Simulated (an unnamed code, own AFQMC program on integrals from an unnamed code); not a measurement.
# WCl (quartet): AFQMC on the coupled-cluster ladder at distance W1–Cl2 = 3.064 Å, def2-SVP

How near does AFQMC come to the top of the ladder for WCl (quartet)?

Computed with the unnamed code, Gaussian basis, and an in-house AFQMC program on its integrals; all values are calculated. Level: def2-SVP, frozen cores.

The runs, in order: PBE (unrestricted); r2SCAN (unrestricted); PBE0 (unrestricted); B3LYP (unrestricted); wB97M-V (unrestricted); B2PLYP (unrestricted); CCSD(T) on UHF; CCSDT(Q) on UHF; Phaseless AFQMC, CISD trial on UHF; Phaseless AFQMC, single-determinant trial on UHF; CCSD(T) on ROHF; Phaseless AFQMC, CISD trial on ROHF; Phaseless AFQMC, single-determinant trial on ROHF.

8 further runs of the same task are left out: 2 for a known fault of the program, 6 that didn't finish. Runs told in other sessions of the task aren't counted.

## Step 1: The system

The geometry derives from a PBE0/def2-TZVP stationary point (not a proven minimum). One bond is set to the value named and the two fragments are kept rigid. No spin-orbit coupling is included. Elements past krypton take def2 core potentials.

2 atoms, charge 0, spin multiplicity 4.

Atoms are counted from 1 here; the program's logs count them from 0.

Bond lengths: W1–Cl2 3.064 Å.

Coordinates:

```xyz
2
ClW
W     0.00000    0.00000    0.00000
Cl    0.00000    0.00000    3.06400
```

## Step 2: PBE (unrestricted)

in.yaml

```yaml
crystal:
  periodic: [false, false, false]
  atoms:
    - {symbol: W, position_ang: [0.000000, 0.000000, 0.000000]}
    - {symbol: Cl, position_ang: [0.000000, 0.000000, 3.064000]}
basis:
  gaussian: {orbitals: def2-SVP}
magnetization: {spin_polarized: true, initial_magnetization: 3}
hamiltonian: {xc: {name: PBE}}
output: {orbitals: {seedname: orbitals}}
```

Run with:

```
$ dft run in.yaml --threads 1 --pin off --events-out ev --progress --plain --max-ram 1382MiB
```

What it wrote:

```text
Functional definition: PBE
  name "PBE"
  cite "Perdew, Burke & Ernzerhof, Phys. Rev. Lett. 77, 3865 (1996) doi:10.1103/PhysRevLett.77.3865"
  parent pbe
  parameter kappa = 0.804
  parameter beta = 0.06672455060314922
  exchange = pbe_x(kappa = kappa, mu = beta*pi^2/3)
  correlation = pbe_c(beta = beta)
502 factors; their error is unknown
mean field evaluation 1: about -14333.0537 eV, gradient 1.4e1 eV
mean field evaluation 2: about -14168.2508 eV, gradient 1.1e2 eV
mean field evaluation 4: about -14334.6761 eV, gradient 6.2e0 eV
mean field evaluation 8: about -14334.8269 eV, gradient 4.8e0 eV
mean field evaluation 16: about -14335.4203 eV, gradient 1.6e-1 eV
mean field evaluation 32: about -14335.3961 eV, gradient 2.3e-1 eV
mean field evaluation 64: about -14335.0079 eV, gradient 2.6e-2 eV
mean field evaluation 96: about -14335.3869 eV, gradient 2.9e-6 eV
mean field evaluation 128: about -14334.8452 eV, gradient 2.8e-6 eV
mean field evaluation 160: about -14335.0603 eV, gradient 3.0e-1 eV
mean field evaluation 192: about -14334.7046 eV, gradient 5.3e0 eV
mean field evaluation 224: about -14334.3765 eV, gradient 2.5e0 eV
mean field evaluation 256: about -14335.1570 eV, gradient 1.3e-1 eV
mean field -14335.43238027 eV, -526.8174230699 hartree, gradient 8.6e-6 eV, S^2 4.630121; 15 other end points of the search recorded, 0 dependent functions left out
reference -14335.43241402 eV, -526.8174243101 hartree; 17, 14 occupied and 33, 36 virtual orbitals, 502 factors
Total energy: -14335.43241402 eV, -526.8174243101 hartree
```

Run time: 12 s. Hardware: 1 thread of Intel Xeon 6975P-C (Granite Rapids), shared host.

From the report: ⟨S²⟩ of the determinant 4.630 (pure quartet: 3.75). The determinant of PBE (⟨S²⟩ 4.63) is far from a pure spin state, so its energy mixes those of several spin states; that is harmless only where they are near-degenerate.

## Step 3: r2SCAN (unrestricted)

Changes to in.yaml since step 2:

```diff
@@ -8,3 +8,2 @@
 magnetization: {spin_polarized: true, initial_magnetization: 3}
-hamiltonian: {xc: {name: PBE}}
-output: {orbitals: {seedname: orbitals}}
+hamiltonian: {xc: {name: r2SCAN}}
```

Same command.

What it wrote, cut to the lines that bear on the results:

```text
Functional definition: r2SCAN
  name "r2SCAN"
  cite "Furness, Kaplan, Ning, Perdew & Sun, J. Phys. Chem. Lett. 11, 8208 (2020) doi:10.1021/acs.jpclett.0c02405"
  cite "Furness, Kaplan, Ning, Perdew & Sun, J. Phys. Chem. Lett. 11, 9248 (2020) doi:10.1021/acs.jpclett.0c03077"
  parent r2scan
[...]
502 factors; their error is unknown
[...]
mean field -14339.98381016 eV, -526.9846850334 hartree, gradient 1.0e-5 eV, S^2 4.737280; 6 other end points of the search recorded, 0 dependent functions left out
reference -14339.98383025 eV, -526.9846857714 hartree; 17, 14 occupied and 33, 36 virtual orbitals, 502 factors
Total energy: -14339.98383025 eV, -526.9846857714 hartree
```

It took 22 s on 1 thread of Intel Xeon 6975P-C (Granite Rapids), shared host.

From the report: ⟨S²⟩ of the determinant 4.737 (pure quartet: 3.75). The determinant of r2SCAN (⟨S²⟩ 4.74) is far from a pure spin state, so its energy mixes those of several spin states; that is harmless only where they are near-degenerate.

## Step 4: PBE0 (unrestricted)

Changes to in.yaml since step 3:

```diff
@@ -8,2 +8,3 @@
 magnetization: {spin_polarized: true, initial_magnetization: 3}
-hamiltonian: {xc: {name: r2SCAN}}
+hamiltonian: {xc: {name: PBE0}}
+output: {orbitals: {seedname: orbitals}}
```

The command is unchanged.

What it wrote, cut to the lines that bear on the results:

```text
Functional definition: PBE0
  name "PBE0"
  cite "Adamo & Barone, J. Chem. Phys. 110, 6158 (1999) doi:10.1063/1.478522"
  cite "Perdew, Burke & Ernzerhof, Phys. Rev. Lett. 77, 3865 (1996) doi:10.1103/PhysRevLett.77.3865"
  parent pbe
[...]
475 factors; integrals over basis functions are off by at most 2.4e-4 eV
[...]
mean field -14335.14762970 eV, -526.8069586794 hartree, gradient 5.6e-6 eV, S^2 4.707916; 12 other end points of the search recorded, 0 dependent functions left out
reference -14335.14765536 eV, -526.8069596223 hartree; 17, 14 occupied and 33, 36 virtual orbitals, 475 factors
Total energy: -14335.14765536 eV, -526.8069596223 hartree
```

It took 5.5 s on 1 thread of Intel Xeon 6975P-C (Granite Rapids), shared host.

From the report: ⟨S²⟩ of the determinant 4.708 (pure quartet: 3.75). The determinant of PBE0 (⟨S²⟩ 4.71) is far from a pure spin state, so its energy mixes those of several spin states; that is harmless only where they are near-degenerate.

## Step 5: B3LYP (unrestricted)

Changes to in.yaml since step 4:

```diff
@@ -8,3 +8,2 @@
 magnetization: {spin_polarized: true, initial_magnetization: 3}
-hamiltonian: {xc: {name: PBE0}}
-output: {orbitals: {seedname: orbitals}}
+hamiltonian: {xc: {name: B3LYP}}
```

The command is unchanged.

What it wrote, cut to the lines that bear on the results:

```text
Functional definition: B3LYP
  name "B3LYP"
  cite "Stephens, Devlin, Chabalowski & Frisch, J. Phys. Chem. 98, 11623 (1994) doi:10.1021/j100096a001"
  cite "Becke, Phys. Rev. A 38, 3098 (1988) doi:10.1103/PhysRevA.38.3098"
  cite "Lee, Yang & Parr, Phys. Rev. B 37, 785 (1988) doi:10.1103/PhysRevB.37.785"
  cite "Vosko, Wilk & Nusair, Can. J. Phys. 58, 1200 (1980) doi:10.1139/p80-159"
[...]
475 factors; integrals over basis functions are off by at most 2.4e-4 eV
[...]
mean field -14340.67112126 eV, -527.0099432504 hartree, gradient 5.7e-6 eV, S^2 4.586868; 12 other end points of the search recorded, 0 dependent functions left out
reference -14340.67131158 eV, -527.0099502445 hartree; 17, 14 occupied and 33, 36 virtual orbitals, 475 factors
Total energy: -14340.67131158 eV, -527.0099502445 hartree
```

Wall time 5.5 s (1 thread of Intel Xeon 6975P-C (Granite Rapids), shared host).

From the report: ⟨S²⟩ of the determinant 4.587 (pure quartet: 3.75). The determinant of B3LYP (⟨S²⟩ 4.59) is far from a pure spin state, so its energy mixes those of several spin states; that is harmless only where they are near-degenerate.

## Step 6: wB97M-V (unrestricted)

Changes to in.yaml since step 5:

```diff
@@ -8,2 +8,3 @@
 magnetization: {spin_polarized: true, initial_magnetization: 3}
-hamiltonian: {xc: {name: B3LYP}}
+hamiltonian: {xc: {name: wB97M-V}}
+output: {orbitals: {seedname: orbitals}}
```

Same command.

What it wrote, cut to the lines that bear on the results:

```text
Functional definition: wB97M-V
  name "wB97M-V"
  cite "Mardirossian & Head-Gordon, J. Chem. Phys. 144, 214110 (2016) doi:10.1063/1.4952647"
  cite "Becke, J. Chem. Phys. 107, 8554 (1997) doi:10.1063/1.475007"
  cite "Vydrov & Van Voorhis, J. Chem. Phys. 133, 244103 (2010) doi:10.1063/1.3521275"
  # Of w^i u^j: cxij and so on, Table III.
[...]
  gx(w, u) = 1 - cx + cx01*u + cx10*w
  gss(w, u) = css00 + css04*u^4 + css10*w + css20*w^2 + css43*w^4*u^3
  gos(w, u) = cos00 + cos10*w + (cos20 + cos21*u)*w^2 + (cos60 + cos61*u)*w^6
[...]
      + integral(e_c_pw_mod_opposite_spin*gos(b97_w_opposite, b97_u_opposite)) + vv10(b, c)
475 factors; integrals over basis functions are off by at most 2.4e-4 eV
109 factors; integrals over basis functions are off by at most 7.8e-4 eV
[...]
mean field -14336.40351349 eV, -526.8531115576 hartree, gradient 5.9e-6 eV, S^2 4.528052; 9 other end points of the search recorded, 0 dependent functions left out
reference -14336.40355203 eV, -526.8531129736 hartree; 17, 14 occupied and 33, 36 virtual orbitals, 475 factors
Total energy: -14336.40355203 eV, -526.8531129736 hartree
```

Run time: 68 s. Hardware: 1 thread of Intel Xeon 6975P-C (Granite Rapids), shared host; peak memory 0.3 GiB.

From the report: ⟨S²⟩ of the determinant 4.528 (pure quartet: 3.75). The determinant of wB97M-V (⟨S²⟩ 4.53) is far from a pure spin state, so its energy mixes those of several spin states; that is harmless only where they are near-degenerate.

## Step 7: B2PLYP (unrestricted)

Changes to in.yaml since step 6:

```diff
@@ -8,3 +8,3 @@
 magnetization: {spin_polarized: true, initial_magnetization: 3}
-hamiltonian: {xc: {name: wB97M-V}}
-output: {orbitals: {seedname: orbitals}}
+hamiltonian: {xc: {name: B2PLYP}}
+correlation: {electrons: outside_noble_gas}
```

Launched as before.

What it wrote, cut to the lines that bear on the results:

```text
Functional definition: B2PLYP
  name "B2PLYP"
  cite "Grimme, J. Chem. Phys. 124, 034108 (2006) doi:10.1063/1.2148954"
  cite "Becke, Phys. Rev. A 38, 3098 (1988) doi:10.1103/PhysRevA.38.3098"
  cite "Lee, Yang & Parr, Phys. Rev. B 37, 785 (1988) doi:10.1103/PhysRevB.37.785"
[...]
475 factors; integrals over basis functions are off by at most 2.4e-4 eV
[...]
mean field -14328.03651012 eV, -526.5456298548 hartree, gradient 8.5e-8 eV, S^2 4.698735; 12 other end points of the search recorded, 0 dependent functions left out
9 core orbitals not correlated: weight in the atoms' cores, before any rotation towards them, 1.000 or more for the frozen orbitals, at most 0.000 for the correlated occupied ones
reference -14328.03663036 eV, -526.5456342737 hartree; 8, 5 occupied and 33, 36 virtual orbitals, 475 factors
second order -6.75203075 eV of doubles, -0.00000000 eV of singles
Total energy: -14329.85967866 eV, -526.6126300631 hartree
```

It took 11 s on 1 thread of Intel Xeon 6975P-C (Granite Rapids), shared host.

From the report: ⟨S²⟩ of the determinant 4.699 (pure quartet: 3.75). The determinant of B2PLYP (⟨S²⟩ 4.70) is far from a pure spin state, so its energy mixes those of several spin states; that is harmless only where they are near-degenerate.

## Step 8: CCSD(T) on UHF

Changes to in.yaml since step 7:

```diff
@@ -8,3 +8,2 @@
 magnetization: {spin_polarized: true, initial_magnetization: 3}
-hamiltonian: {xc: {name: B2PLYP}}
-correlation: {electrons: outside_noble_gas}
+correlation: {method: ccsd_t, electrons: outside_noble_gas, hamiltonian_folder: ham}
```

Same command.

What it wrote, cut to the lines that bear on the results:

```text
Functional definition: HF
  name "HF"
  cite "Fock, Z. Phys. 61, 126 (1930) doi:10.1007/BF01340294"
  parent pbe
[...]
475 factors; integrals over basis functions are off by at most 2.4e-4 eV
[...]
mean field -14303.86033234 eV, -525.6571717089 hartree, gradient 2.2e-6 eV, S^2 4.802592; 36 other end points of the search recorded, 0 dependent functions left out
determinant -14303.86033234 eV, -525.6571717089 hartree, with singles and doubles -14309.93097725 eV, -525.8802637944 hartree
determinant -14303.85874519 eV, -525.6571133822 hartree, with singles and doubles -14309.93616177 eV, -525.8804543220 hartree
determinant -14303.77916295 eV, -525.6541887888 hartree, with singles and doubles -14309.74603418 eV, -525.8734672618 hartree
determinant -14303.63065240 eV, -525.6487311267 hartree, with singles and doubles -14309.70501126 eV, -525.8719596975 hartree
[...]
determinant -14302.68029724 eV, -525.6138062187 hartree, with singles and doubles -14308.39353634 eV, -525.8237638832 hartree
determinant -14302.57173782 eV, -525.6098167337 hartree, with singles and doubles -14308.57936148 eV, -525.8305928308 hartree
9 core orbitals not correlated: weight in the atoms' cores, before any rotation towards them, 0.999 or more for the frozen orbitals, at most 0.000 for the correlated occupied ones
reference -14303.86033234 eV, -525.6571717089 hartree; 8, 5 occupied and 33, 36 virtual orbitals, 475 factors
second order -5.24400744 eV of doubles, -0.00000000 eV of singles
cycle   1  -6.38580468 eV  change   -2.9e-6 eV  update   6.1e-6
[...]
cycle   5  -6.38582046 eV  change   -1.4e-6 eV  update   2.2e-6
perturbative correction -0.67367225 eV, -0.0247569985 hartree
WARN: the results are in doubt because among natural orbitals the method converges to other amplitudes
Total energy: -14310.91982505 eV, -525.9166032809 hartree
In doubt: among natural orbitals the method converges to other amplitudes
```

It took 41 s on 1 thread of Intel Xeon 6975P-C (Granite Rapids), shared host.

From the report: ⟨S²⟩ of the determinant 4.803 (pure quartet: 3.75); correlation -7.0595 eV; T1 0.096; largest double amplitude 0.35. The determinant of CCSD(T) (⟨S²⟩ 4.80) is far from a pure spin state, so its energy mixes those of several spin states; high orders of coupled cluster remove much of that, low ones don't. The program marks this result as in doubt; its last lines say why.

This run also writes the integrals to the folder ham.

## Step 9: CCSDT(Q) on UHF

Changes to in.yaml since step 8:

```diff
@@ -8,2 +8,2 @@
 magnetization: {spin_polarized: true, initial_magnetization: 3}
-correlation: {method: ccsd_t, electrons: outside_noble_gas, hamiltonian_folder: ham}
+correlation: {method: ccsdt_q, electrons: outside_noble_gas}
```

Same command.

What it wrote, cut to the lines that bear on the results:

```text
Functional definition: HF
  name "HF"
  cite "Fock, Z. Phys. 61, 126 (1930) doi:10.1007/BF01340294"
  parent pbe
[...]
841 factors; integrals over basis functions are off by at most 1.1e-7 eV
[...]
mean field -14303.86045503 eV, -525.6571762176 hartree, gradient 2.2e-6 eV, S^2 4.802603; 37 other end points of the search recorded, 0 dependent functions left out
determinant -14303.86045503 eV, -525.6571762176 hartree, with singles and doubles -14309.93110108 eV, -525.8802683448 hartree
determinant -14303.85886869 eV, -525.6571179204 hartree, with singles and doubles -14309.93628305 eV, -525.8804587788 hartree
determinant -14303.77927093 eV, -525.6541927570 hartree, with singles and doubles -14309.74613956 eV, -525.8734711347 hartree
determinant -14303.63076453 eV, -525.6487352473 hartree, with singles and doubles -14309.70512157 eV, -525.8719637513 hartree
[...]
determinant -14302.57187719 eV, -525.6098218553 hartree, with singles and doubles -14308.57951291 eV, -525.8305983959 hartree
9 core orbitals not correlated: weight in the atoms' cores, before any rotation towards them, 0.999 or more for the frozen orbitals, at most 0.000 for the correlated occupied ones
reference -14303.86045503 eV, -525.6571762176 hartree; 8, 5 occupied and 33, 36 virtual orbitals, 841 factors
second order -5.24401239 eV of doubles, -0.00000000 eV of singles
cycle   1  -5.71041763 eV  change   -4.7e-1 eV  update   8.6e-2
[...]
the amplitudes didn't converge, or were refused; trying again from the screening CCSD amplitudes
[...]
cycle  58  -7.15653575 eV  change   -2.1e-7 eV  update   7.9e-7
perturbative correction -0.23291953 eV, -0.0085596347 hartree
WARN: the results are in doubt because among natural orbitals full CI differs from the method by +1.624 eV
WARN: the results are in doubt because a second pair is broken (0.96)
Total energy: -14311.24991030 eV, -525.9287336901 hartree
In doubt: a second pair is broken (0.96)
In doubt: among natural orbitals full CI differs from the method by +1.624 eV
```

Wall time 5.2 min (1 thread of Intel Xeon 6975P-C (Granite Rapids), shared host); peak memory 0.72 GiB.

From the report: ⟨S²⟩ of the determinant 4.803 (pure quartet: 3.75); correlation -7.3895 eV; T1 0.160; largest double amplitude 0.73. The determinant of CCSDT(Q) (⟨S²⟩ 4.80) is far from a pure spin state, so its energy mixes those of several spin states; high orders of coupled cluster remove much of that, low ones don't. The program marks this result as in doubt; its last lines say why.

## Step 10: Phaseless AFQMC, CISD trial on UHF

It reads the integrals that the CCSD(T) run on this determinant wrote.

Run with:

```
$ afqmc ham --method phaseless --trial cisd --walkers 60 --populations 1 --least-time 40 --time-step 0.005 --steps-per-block 50 --equilibration-blocks 40 --max-blocks 300 --target-error 0.00086 --factor-cut 1e-05 --start spin_pure --seed 1183 --release-times 0.24,0.6,1.2,1.8,2.6 --release-step 0.04 --release-every 4 --taylor-order 6
```

What it wrote:

```text
orbitals 41  electrons 8 5  factors 313 of 475
reference energy -525.65717171 Eh
CCSD correlation -0.23467461 Eh in 34 cycles, weight of the determinant in the CISD state 0.4857
energy of the start -525.976556 Eh
 block  time / (1/Eh)  mean weight  energy / Eh
     1     0.250  0.9976  -525.929831
     2     0.500  0.9983  -525.915498
     3     0.750  0.9986  -525.904187
     4     1.000  1.0010  -525.900494
     5     1.250  0.9983  -525.897134
     6     1.500  1.0004  -525.889053
     7     1.750  1.0016  -525.900120
     8     2.000  1.0010  -525.893862
     9     2.250  1.0010  -525.897561
    10     2.500  0.9987  -525.893926
    17     4.250  1.0004  -525.885742
    25     6.250  1.0020  -525.895481
    33     8.250  1.0014  -525.897529
    41    10.250  0.9997  -525.903802
    49    12.250  0.9996  -525.892383
    57    14.250  1.0001  -525.901075
    65    16.250  1.0018  -525.892010
    73    18.250  0.9993  -525.892667
    81    20.250  0.9995  -525.886994
    89    22.250  1.0017  -525.882513
    97    24.250  1.0006  -525.901203
   105    26.250  1.0020  -525.888778
   113    28.250  1.0000  -525.881469
   121    30.250  0.9986  -525.898122
   129    32.250  0.9994  -525.891636
   137    34.250  0.9995  -525.880401
   145    36.250  1.0002  -525.890422
   153    38.250  1.0024  -525.888632
   161    40.250  0.9975  -525.908420
   169    42.250  0.9965  -525.877852
   177    44.250  0.9999  -525.915945
   185    46.250  0.9990  -525.882370
   193    48.250  0.9806  -525.882876
   201    50.250  0.9998  -525.877994
   209    52.250  1.0021  -525.890024
   217    54.250  1.0029  -525.892671
   225    56.250  1.0011  -525.893387
   233    58.250  1.0025  -525.894209
   241    60.250  1.0011  -525.884829
   249    62.250  1.0006  -525.880512
   257    64.250  0.9977  -525.882771
   265    66.250  0.9999  -525.882568
   273    68.250  0.9995  -525.890689
   281    70.250  0.9989  -525.873251
   289    72.250  0.9988  -525.871366
   297    74.250  0.9999  -525.883398
   305    76.250  1.0016  -525.883714
   313    78.250  0.9987  -525.894171
   321    80.250  1.0026  -525.901631
   329    82.250  1.0021  -525.888326
   337    84.250  0.9979  -525.873402
blocks merged  error / Eh  count
     1  0.000626  300
     2  0.000785  150
     4  0.000979  75
     8  0.001123  37
    16  0.001307  18
    32  0.001388  9
released: time / (1/Eh)  energy / Eh  error  mean overlap
  0.24  -525.886939  0.001275  0.9976
  0.60  -525.887904  0.001575  0.9885
  1.20  -525.890197  0.001717  0.9509
  1.80  -525.889384  0.002654  0.9442
  2.60  -525.888575  0.004167  0.9550
energy -525.887406 +/- 0.001307 Eh
```

Energy -14310.1253 ± 0.0356 eV. Caveats: constraint bias not in the error; error above the target; other amplitudes.

(Continued in part 2 of 2.)
